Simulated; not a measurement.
**C2H7FSi: single points with varied inputs**

Aim: run C2H7FSi under a spread of inputs, and see what each costs and gives.

Method: the settings change from run to run; program: unnamed code, Gaussian basis.

### 1 The molecule

An earlier PBE0-D4 in a triple-zeta def2 set relaxation fixed the geometry.

SMILES `CC[SiH2]F`, 11 atoms, charge 0, spin multiplicity 1.

Atoms are counted from 1 here; the program's logs count them from 0.

Bond lengths: C1–C2 1.527 Å, C1–H5 1.092 Å, C1–H6 1.092 Å, C1–H7 1.093 Å, C2–Si3 1.859 Å, C2–H8 1.097 Å, C2–H9 1.096 Å, Si3–F4 1.606 Å, Si3–H10 1.486 Å, Si3–H11 1.486 Å. Angles: C2–C1–H5 111.3°, C2–C1–H6 111.5°, C2–C1–H7 111.4°, H5–C1–H6 107.6°, H5–C1–H7 107.4°, H6–C1–H7 107.5°, C1–C2–Si3 114.0°, C1–C2–H8 110.7°, C1–C2–H9 110.7°, Si3–C2–H8 107.1°, Si3–C2–H9 108.2°, H8–C2–H9 105.8°, C2–Si3–F4 109.3°, C2–Si3–H10 111.3°, C2–Si3–H11 111.7°, F4–Si3–H10 107.0°, F4–Si3–H11 107.4°, H10–Si3–H11 110.0°.

Geometry (Å):

```mol
C2H7FSi
  3D, bonds by distance, orders not assigned

 11 10  0  0  0  0  0  0  0  0999 V2000
   -0.7088    1.1974    0.2504 C   0  0
   -0.1814   -0.1738    0.6678 C   0  0
    0.8312   -1.0234   -0.6395 Si  0  0
   -0.0667   -1.2333   -1.9542 F   0  0
   -1.3538    1.1232   -0.6280 H   0  0
   -1.2916    1.6618    1.0493 H   0  0
    0.1077    1.8795   -0.0004 H   0  0
    0.4494   -0.0902    1.5618 H   0  0
   -1.0076   -0.8375    0.9462 H   0  0
    1.9995   -0.1957   -1.0390 H   0  0
    1.2875   -2.3651   -0.1939 H   0  0
  1  2  8  0
  2  3  8  0
  3  4  8  0
  1  5  8  0
  1  6  8  0
  1  7  8  0
  2  8  8  0
  2  9  8  0
  3 10  8  0
  3 11  8  0
M  END
```

### 2 wPBEh/def2-mTZVPP

This run has a grid of angular degree 23, a point charge of 2.00 e beside it, the search for lower states set to off.

Input file in.yaml:

```yaml
crystal:
  periodic: [false, false, false]
  atoms:
    - {symbol: C, position_ang: [-0.708841, 1.197412, 0.250418]}
    - {symbol: C, position_ang: [-0.181369, -0.173754, 0.667822]}
    - {symbol: Si, position_ang: [0.831181, -1.023408, -0.639521]}
    - {symbol: F, position_ang: [-0.066665, -1.233258, -1.954186]}
    - {symbol: H, position_ang: [-1.353766, 1.123214, -0.628049]}
    - {symbol: H, position_ang: [-1.291612, 1.661782, 1.049321]}
    - {symbol: H, position_ang: [0.107663, 1.879545, -0.000359]}
    - {symbol: H, position_ang: [0.449377, -0.090219, 1.561771]}
    - {symbol: H, position_ang: [-1.007586, -0.837506, 0.946163]}
    - {symbol: H, position_ang: [1.999499, -0.195748, -1.039005]}
    - {symbol: H, position_ang: [1.287519, -2.365060, -0.193875]}
basis:
  gaussian: {orbitals: def2-mTZVPP, final_grid: {core_spheres: 8, valence_spheres: 7, degree: 23}, point_charges: [{charge: 2.00, position_ang: [6.665, -0.001, 0.573]}]}
hamiltonian: {xc: {name: wPBEh}}
scf: {lower_state_search: off}
output: {forces: true}
```

Command:

```
$ dft run in.yaml --threads 2 --pin off --events-out ev --progress --plain --max-ram 32768MiB --backend cpu
```

The program printed, shortened:

```text
Functional definition: wPBEh
  name "wPBEh"
  cite "Heyd, Scuseria & Ernzerhof, J. Chem. Phys. 118, 8207 (2003) doi:10.1063/1.1564060"
  cite "Krukau, Vydrov, Izmaylov & Scuseria, J. Chem. Phys. 125, 224106 (2006) doi:10.1063/1.2404663"
  cite "Heyd & Scuseria, J. Chem. Phys. 120, 7274 (2004) doi:10.1063/1.1668634"
  cite "Ernzerhof & Perdew, J. Chem. Phys. 109, 3313 (1998) doi:10.1063/1.476928"
  cite "Perdew, Burke & Ernzerhof, Phys. Rev. Lett. 77, 3865 (1996) doi:10.1103/PhysRevLett.77.3865"
  parent pbe
[...]
1148 factors; integrals over basis functions are off by at most 1.2e-3 eV
97 factors; integrals over basis functions are off by at most 3.4e-7 eV
[...]
mean field -12778.78549823 eV, -469.6117052880 hartree, gradient 5.2e-6 eV, S^2 0.000000; 0 other end points of the search recorded, 0 dependent functions left out
[...]
reference -12778.78553771 eV, -469.6117067388 hartree; 21, 21 occupied and 103, 103 virtual orbitals, 1148 factors
Total energy: -12778.78553771 eV, -469.6117067388 hartree
Atom 0 at    -0.708841     1.197412     0.250418 Å, force    -0.015982     0.055083    -0.043649 eV/Å
Atom 1 at    -0.181369    -0.173754     0.667822 Å, force     0.159092    -0.001221    -0.003156 eV/Å
Atom 2 at     0.831181    -1.023408    -0.639521 Å, force    -0.814735    -0.188923    -0.013919 eV/Å
Atom 3 at    -0.066665    -1.233258    -1.954186 Å, force     0.238996     0.036595     0.002135 eV/Å
Atom 4 at    -1.353766     1.123214    -0.628049 Å, force    -0.002897     0.005822     0.022212 eV/Å
Atom 5 at    -1.291612     1.661782     1.049321 Å, force     0.004838    -0.031701    -0.012737 eV/Å
Atom 6 at     0.107663     1.879545    -0.000359 Å, force    -0.002878     0.055583    -0.017934 eV/Å
Atom 7 at     0.449377    -0.090219     1.561771 Å, force    -0.036347     0.006286     0.113725 eV/Å
Atom 8 at    -1.007586    -0.837506     0.946163 Å, force     0.032134    -0.021179    -0.007370 eV/Å
Atom 9 at     1.999499    -0.195748    -1.039005 Å, force     0.288568     0.060588     0.013317 eV/Å
Atom 10 at     1.287519    -2.365060    -0.193875 Å, force     0.194741     0.035109    -0.006403 eV/Å
Dipole moment:    -0.260891     0.126851     0.339911 e Å
Checks for a lower state left out: stability, starts, cluster_reference, orbital_swaps, neighbouring_geometries, increment
```

It took 1.7 s on 2 threads of AMD EPYC 7R13, shared host.

Largest force 0.836 eV/Å, dipole 2.15 D.

### 3 B3LYP5/def2-SVP

Options: multiplicity 3, restricted open-shell orbitals, a grid of angular degree 23.

Edit in.yaml of step 2 so:

```diff
@@ -15,5 +15,5 @@
 basis:
-  gaussian: {orbitals: def2-mTZVPP, final_grid: {core_spheres: 8, valence_spheres: 7, degree: 23}, point_charges: [{charge: 2.00, position_ang: [6.665, -0.001, 0.573]}]}
-hamiltonian: {xc: {name: wPBEh}}
-scf: {lower_state_search: off}
+  gaussian: {orbitals: def2-SVP, final_grid: {core_spheres: 8, valence_spheres: 7, degree: 23}}
+magnetization: {spin_polarized: false, initial_magnetization: 2}
+hamiltonian: {xc: {name: B3LYP5}}
 output: {forces: true}
```

The command is unchanged.

The program printed, shortened:

```text
Functional definition: B3LYP5
  name "B3LYP5"
  cite "Stephens, Devlin, Chabalowski & Frisch, J. Phys. Chem. 98, 11623 (1994) doi:10.1021/j100096a001"
  cite "Becke, Phys. Rev. A 38, 3098 (1988) doi:10.1103/PhysRevA.38.3098"
  cite "Lee, Yang & Parr, Phys. Rev. B 37, 785 (1988) doi:10.1103/PhysRevB.37.785"
  cite "Vosko, Wilk & Nusair, Can. J. Phys. 58, 1200 (1980) doi:10.1139/p80-159"
[...]
947 factors; integrals over basis functions are off by at most 1.2e-3 eV
[...]
mean field -12766.79635253 eV, -469.1711123103 hartree, gradient 1.8e-5 eV, S^2 2.000000; 10 other end points of the search recorded, 0 dependent functions left out
[...]
reference -12766.79658411 eV, -469.1711208203 hartree; 22, 20 occupied and 73, 75 virtual orbitals, 947 factors
Total energy: -12766.79658411 eV, -469.1711208203 hartree
Atom 0 at    -0.708841     1.197412     0.250418 Å, force     0.815063    -0.915220    -1.195151 eV/Å
Atom 1 at    -0.181369    -0.173754     0.667822 Å, force    -2.500834     2.708147     2.881255 eV/Å
Atom 2 at     0.831181    -1.023408    -0.639521 Å, force     4.340773    -1.283889    -0.241640 eV/Å
Atom 3 at    -0.066665    -1.233258    -1.954186 Å, force    -1.569127    -0.391069    -1.768880 eV/Å
Atom 4 at    -1.353766     1.123214    -0.628049 Å, force    -0.266391    -0.033951    -0.261411 eV/Å
Atom 5 at    -1.291612     1.661782     1.049321 Å, force    -0.325901     0.141257     0.970311 eV/Å
Atom 6 at     0.107663     1.879545    -0.000359 Å, force     0.185617     0.225524     0.059167 eV/Å
Atom 7 at     0.449377    -0.090219     1.561771 Å, force     0.501160     0.117129     0.110148 eV/Å
Atom 8 at    -1.007586    -0.837506     0.946163 Å, force    -0.055959    -0.671496    -0.537003 eV/Å
Atom 9 at     1.999499    -0.195748    -1.039005 Å, force    -0.323968     0.705945    -0.065274 eV/Å
Atom 10 at     1.287519    -2.365060    -0.193875 Å, force    -0.800435    -0.602376     0.048478 eV/Å
Dipole moment:    -0.305310     0.383978     0.624111 e Å
```

Run time: 8 s. Hardware: 2 threads of AMD EPYC 7R13, shared host.

Largest force 4.679 eV/Å, dipole 3.81 D.

### 4 CCSD/aug-cc-pVTZ

This run has atoms shaken by 0.15 Å, a grid of angular degree 11, correlated electrons set to outside_noble_gas.

Input file in.yaml:

```yaml
crystal:
  periodic: [false, false, false]
  atoms:
    - {symbol: C, position_ang: [-0.832961, 1.120669, 0.115335]}
    - {symbol: C, position_ang: [-0.160845, -0.273506, 0.601863]}
    - {symbol: Si, position_ang: [0.763637, -0.696120, -0.677178]}
    - {symbol: F, position_ang: [-0.154674, -1.332774, -1.782716]}
    - {symbol: H, position_ang: [-1.523982, 1.246149, -0.560702]}
    - {symbol: H, position_ang: [-1.359888, 1.491056, 0.915396]}
    - {symbol: H, position_ang: [0.263916, 1.854825, 0.112770]}
    - {symbol: H, position_ang: [0.397186, -0.078156, 1.492657]}
    - {symbol: H, position_ang: [-0.967631, -0.696748, 0.926950]}
    - {symbol: H, position_ang: [2.237339, -0.089875, -1.180391]}
    - {symbol: H, position_ang: [1.447251, -2.350537, -0.257571]}
basis:
  gaussian: {orbitals: aug-cc-pVTZ, final_grid: {core_spheres: 5, valence_spheres: 4, degree: 11}}
hamiltonian: {xc: {name: HF}}
correlation: {method: ccsd, electrons: outside_noble_gas}
```

Command:

```
$ dft run in.yaml --threads 2 --pin off --events-out ev --progress --plain --max-ram 32768MiB --backend cuda --devices 0, --max-vram 18GiB
```

The program printed, shortened:

```text
Functional definition: HF
  name "HF"
  cite "Fock, Z. Phys. 61, 126 (1930) doi:10.1007/BF01340294"
  parent pbe
[...]
1968 factors; integrals over basis functions are off by at most 8.6e-4 eV
[...]
mean field -12739.32559989 eV, -468.1615807709 hartree, gradient 1.5e-6 eV, S^2 0.000000; 0 other end points of the search recorded, 0 dependent functions left out
8 core orbitals not correlated: weight in the atoms' cores, before any rotation towards them, 1.000 or more for the frozen orbitals, at most 0.000 for the correlated occupied ones
reference -12739.32559989 eV, -468.1615807709 hartree; 13, 13 occupied and 328, 328 virtual orbitals, 1968 factors
second order -20.60248618 eV of doubles, -0.00000000 eV of singles
cycle   1  -21.11738493 eV  change   -5.1e-1 eV  update   9.7e-2
[...]
cycle  10  -21.72971241 eV  change   -1.2e-5 eV  update   1.5e-5
Total energy: -12761.05531230 eV, -468.9601329731 hartree
```

Run time: 18 s. Hardware: 1 × H100 (card shared with other runs) with 2 threads of AMD EPYC 7R13, shared host; peak host memory 0.85 GiB.

T1 0.012.

### 5 revPBE/pcseg-2

Set apart from the defaults: atoms shaken by 0.03 Å, a point charge of 2.00 e beside it, high accuracy.

Input file in.yaml:

```yaml
crystal:
  periodic: [false, false, false]
  atoms:
    - {symbol: C, position_ang: [-0.707032, 1.204939, 0.295176]}
    - {symbol: C, position_ang: [-0.179823, -0.178550, 0.648436]}
    - {symbol: Si, position_ang: [0.813310, -1.015261, -0.633618]}
    - {symbol: F, position_ang: [-0.064637, -1.223321, -1.959146]}
    - {symbol: H, position_ang: [-1.301825, 1.177189, -0.658546]}
    - {symbol: H, position_ang: [-1.250046, 1.654282, 1.119535]}
    - {symbol: H, position_ang: [0.156995, 1.955463, 0.029720]}
    - {symbol: H, position_ang: [0.450437, -0.104372, 1.553168]}
    - {symbol: H, position_ang: [-1.057344, -0.866031, 0.945476]}
    - {symbol: H, position_ang: [1.958515, -0.209655, -1.035079]}
    - {symbol: H, position_ang: [1.285079, -2.359178, -0.169240]}
basis:
  gaussian: {orbitals: pcseg-2, point_charges: [{charge: 2.00, position_ang: [5.657, -0.431, -0.581]}]}
hamiltonian: {xc: {name: revPBE}}
accuracy: high
output: {forces: true}
```

Command:

```
$ dft run in.yaml --threads 2 --pin off --events-out ev --progress --plain --max-ram 32768MiB --backend cpu
```

The program printed, shortened:

```text
Functional definition: revPBE
  name "revPBE"
  cite "Zhang & Yang, Phys. Rev. Lett. 80, 890 (1998) doi:10.1103/PhysRevLett.80.890"
  cite "Perdew, Burke & Ernzerhof, Phys. Rev. Lett. 77, 3865 (1996) doi:10.1103/PhysRevLett.77.3865"
[...]
4093 factors; integrals over basis functions are off by at most 1.5e-8 eV
[...]
mean field -12783.87274383 eV, -469.7986581157 hartree, gradient 2.6e-8 eV, S^2 0.000000; 0 other end points of the search recorded, 0 dependent functions left out
[...]
reference -12783.87274990 eV, -469.7986583387 hartree; 21, 21 occupied and 201, 201 virtual orbitals, 4093 factors
Total energy: -12783.87274990 eV, -469.7986583387 hartree
Atom 0 at    -0.707032     1.204939     0.295176 Å, force     1.260760     1.443612    -1.848460 eV/Å
Atom 1 at    -0.179823    -0.178550     0.648436 Å, force    -0.957450    -0.475924     1.176411 eV/Å
Atom 2 at     0.813310    -1.015261    -0.633618 Å, force    -1.337974    -1.143292     0.096776 eV/Å
Atom 3 at    -0.064637    -1.223321    -1.959146 Å, force     0.132786    -0.053171    -0.391280 eV/Å
Atom 4 at    -1.301825     1.177189    -0.658546 Å, force     0.026635     0.077077     0.904244 eV/Å
Atom 5 at    -1.250046     1.654282     1.119535 Å, force    -0.421513     0.126600     0.106272 eV/Å
Atom 6 at     0.156995     1.955463     0.029720 Å, force    -1.156508    -1.152212     0.547388 eV/Å
Atom 7 at     0.450437    -0.104372     1.553168 Å, force    -0.024054    -0.135371     0.149758 eV/Å
Atom 8 at    -1.057344    -0.866031     0.945476 Å, force     1.089385     0.667892    -0.394466 eV/Å
Atom 9 at     1.958515    -0.209655    -1.035079 Å, force     1.427358     0.624582    -0.207288 eV/Å
Atom 10 at     1.285079    -2.359178    -0.169240 Å, force     0.285280     0.019229    -0.046924 eV/Å
Dipole moment:    -0.549139     0.146363     0.441831 e Å
```

Run time: 19 s. Hardware: 2 threads of AMD EPYC 7R13, shared host; peak memory 1.3 GiB.

Largest force 2.663 eV/Å, dipole 3.46 D.

### 6 SVWN5/cc-pVTZ-DK

Options: density fitting with cc-pVTZ-jkfit, a point charge of -1.00 e beside it, high accuracy, the search for lower states set to off.

Input file in.yaml:

```yaml
crystal:
  periodic: [false, false, false]
  atoms:
    - {symbol: C, position_ang: [-0.708841, 1.197412, 0.250418]}
    - {symbol: C, position_ang: [-0.181369, -0.173754, 0.667822]}
    - {symbol: Si, position_ang: [0.831181, -1.023408, -0.639521]}
    - {symbol: F, position_ang: [-0.066665, -1.233258, -1.954186]}
    - {symbol: H, position_ang: [-1.353766, 1.123214, -0.628049]}
    - {symbol: H, position_ang: [-1.291612, 1.661782, 1.049321]}
    - {symbol: H, position_ang: [0.107663, 1.879545, -0.000359]}
    - {symbol: H, position_ang: [0.449377, -0.090219, 1.561771]}
    - {symbol: H, position_ang: [-1.007586, -0.837506, 0.946163]}
    - {symbol: H, position_ang: [1.999499, -0.195748, -1.039005]}
    - {symbol: H, position_ang: [1.287519, -2.365060, -0.193875]}
basis:
  gaussian: {orbitals: cc-pVTZ-DK, fitting: {mean_field: cc-pVTZ-jkfit}, point_charges: [{charge: -1.00, position_ang: [6.346, -0.694, -0.661]}]}
hamiltonian: {xc: {name: SVWN5}}
accuracy: high
scf: {lower_state_search: off}
output: {forces: true}
```

Same command.

The program printed, shortened:

```text
Functional definition: SVWN5
  name "SVWN5"
  cite "Dirac, Proc. Camb. Phil. Soc. 26, 376 (1930) doi:10.1017/S0305004100016108"
  cite "Slater, Phys. Rev. 81, 385 (1951) doi:10.1103/PhysRev.81.385"
  cite "Vosko, Wilk & Nusair, Can. J. Phys. 58, 1200 (1980) doi:10.1139/p80-159"
[...]
568 factors; integrals over basis functions are off by at most 8.4e-1 eV
[...]
mean field -12736.30122682 eV, -468.0504371105 hartree, gradient 8.6e-8 eV, S^2 0.000000; 0 other end points of the search recorded, 0 dependent functions left out
[...]
reference -12736.30123065 eV, -468.0504372512 hartree; 21, 21 occupied and 201, 201 virtual orbitals, 568 factors
Total energy: -12736.30123065 eV, -468.0504372512 hartree
Relativity: scalar
Atom 0 at    -0.708841     1.197412     0.250418 Å, force     0.208086    -0.516159     0.156329 eV/Å
[...]
Atom 2 at     0.831181    -1.023408    -0.639521 Å, force     0.520154     0.229332     0.331128 eV/Å
Atom 3 at    -0.066665    -1.233258    -1.954186 Å, force    -0.423424    -0.051098    -0.342554 eV/Å
Atom 4 at    -1.353766     1.123214    -0.628049 Å, force    -0.154216    -0.029493    -0.246950 eV/Å
Atom 5 at    -1.291612     1.661782     1.049321 Å, force    -0.162935     0.143131     0.209301 eV/Å
Atom 6 at     0.107663     1.879545    -0.000359 Å, force     0.220013     0.140746    -0.073821 eV/Å
Atom 7 at     0.449377    -0.090219     1.561771 Å, force     0.182572     0.000342     0.165807 eV/Å
Atom 8 at    -1.007586    -0.837506     0.946163 Å, force    -0.220020    -0.155535     0.082690 eV/Å
Atom 9 at     1.999499    -0.195748    -1.039005 Å, force     0.053949     0.110437    -0.035682 eV/Å
Atom 10 at     1.287519    -2.365060    -0.193875 Å, force    -0.047941    -0.195569     0.082439 eV/Å
Dipole moment:     0.213703     0.112012     0.301239 e Å
Checks for a lower state left out: stability, starts, cluster_reference, orbital_swaps, neighbouring_geometries, increment
```

Run time: 2.6 s. Hardware: 2 threads of AMD EPYC 7R13, shared host.

Largest force 0.658 eV/Å, dipole 1.85 D.

### 7 wB97X/6-31++G**

This run has high accuracy, the search for lower states set to full.

Edit in.yaml of step 6 so:

```diff
@@ -15,6 +15,6 @@
 basis:
-  gaussian: {orbitals: cc-pVTZ-DK, fitting: {mean_field: cc-pVTZ-jkfit}, point_charges: [{charge: -1.00, position_ang: [6.346, -0.694, -0.661]}]}
-hamiltonian: {xc: {name: SVWN5}}
+  gaussian: {orbitals: "6-31++G**"}
+hamiltonian: {xc: {name: wB97X}}
 accuracy: high
-scf: {lower_state_search: off}
+scf: {lower_state_search: full}
 output: {forces: true}
```

The command is unchanged.

The program printed, shortened:

```text
Functional definition: wB97X
  name "wB97X"
  cite "Chai & Head-Gordon, J. Chem. Phys. 128, 084106 (2008) doi:10.1063/1.2834918"
  cite "Becke, J. Chem. Phys. 107, 8554 (1997) doi:10.1063/1.475007"
[...]
  # The coefficients of nought are those of the uniform gas.
[...]
      + exact_x_lr(omega)
[...]
      + integral(e_c_pw_opposite_spin*poly(b97_u_opposite, 1, cos1, cos2, cos3, cos4))
2689 factors; integrals over basis functions are off by at most 3.7e-9 eV
535 factors; integrals over basis functions are off by at most 2.4e-9 eV
[...]
mean field -12783.20413208 eV, -469.7740870870 hartree, gradient 4.7e-8 eV, S^2 0.000000; 0 other end points of the search recorded, 0 dependent functions left out
[...]
reference -12783.20412512 eV, -469.7740868314 hartree; 21, 21 occupied and 101, 101 virtual orbitals, 2689 factors
Total energy: -12783.20412512 eV, -469.7740868314 hartree
[...]
Atom 1 at    -0.181369    -0.173754     0.667822 Å, force     0.017134    -0.113093     0.075779 eV/Å
Atom 2 at     0.831181    -1.023408    -0.639521 Å, force     0.647503     0.039654     0.664551 eV/Å
Atom 3 at    -0.066665    -1.233258    -1.954186 Å, force    -0.541067    -0.122518    -0.784607 eV/Å
Atom 4 at    -1.353766     1.123214    -0.628049 Å, force    -0.058191    -0.004467    -0.066006 eV/Å
Atom 5 at    -1.291612     1.661782     1.049321 Å, force    -0.039226     0.034615     0.054142 eV/Å
Atom 6 at     0.107663     1.879545    -0.000359 Å, force     0.068032     0.060237    -0.016259 eV/Å
Atom 7 at     0.449377    -0.090219     1.561771 Å, force     0.025007     0.020860     0.064857 eV/Å
Atom 8 at    -1.007586    -0.837506     0.946163 Å, force    -0.061441    -0.020701     0.026467 eV/Å
Atom 9 at     1.999499    -0.195748    -1.039005 Å, force    -0.008521    -0.003268     0.004186 eV/Å
Atom 10 at     1.287519    -2.365060    -0.193875 Å, force    -0.003966     0.014471    -0.003285 eV/Å
Dipole moment:     0.059153     0.126425     0.373938 e Å
```

It took 22 s on 2 threads of AMD EPYC 7R13, shared host; peak memory 0.87 GiB.

Largest force 0.961 eV/Å, dipole 1.92 D.

### 8 HSE06/ANO-RCC-VTZP

Options: D3(BJ) with three-body dispersion, relativity set to none.

Edit in.yaml of step 7 so:

```diff
@@ -15,6 +15,3 @@
 basis:
-  gaussian: {orbitals: "6-31++G**"}
-hamiltonian: {xc: {name: wB97X}}
-accuracy: high
-scf: {lower_state_search: full}
-output: {forces: true}
+  gaussian: {orbitals: ANO-RCC-VTZP}
+hamiltonian: {xc: {name: HSE06}, dispersion: d3bjatm, pseudopotentials: {relativity: none}}
```

Launched as before.

The program printed, shortened:

```text
Functional definition: HSE06
  name "HSE06"
  cite "Heyd, Scuseria & Ernzerhof, J. Chem. Phys. 118, 8207 (2003) doi:10.1063/1.1564060"
  cite "Krukau, Vydrov, Izmaylov & Scuseria, J. Chem. Phys. 125, 224106 (2006) doi:10.1063/1.2404663"
  cite "Heyd & Scuseria, J. Chem. Phys. 120, 7274 (2004) doi:10.1063/1.1668634"
  cite "Ernzerhof & Perdew, J. Chem. Phys. 109, 3313 (1998) doi:10.1063/1.476928"
  cite "Perdew, Burke & Ernzerhof, Phys. Rev. Lett. 77, 3865 (1996) doi:10.1103/PhysRevLett.77.3865"
  parent pbe
[...]
  # The whole range is PBE's own exchange, as in plane waves. The composition of these papers is wPBEh.
[...]
1439 factors; their error is unknown
131 factors; integrals over basis functions are off by at most 1.2e-6 eV
[...]
mean field -12774.19288855 eV, -469.4429299953 hartree, gradient 1.7e-5 eV, S^2 0.000000; 0 other end points of the search recorded, 0 dependent functions left out
reference -12774.19294811 eV, -469.4429321841 hartree; 21, 21 occupied and 201, 201 virtual orbitals, 1439 factors
WARN: the results are in doubt because the basis set is contracted for relativity, which is off
Total energy: -12774.32089926 eV, -469.4476343021 hartree
In doubt: the basis set is contracted for relativity, which is off
```

It took 6.5 s on 2 threads of AMD EPYC 7R13, shared host; peak memory 0.55 GiB.

(Continued in part 2 of 2.)
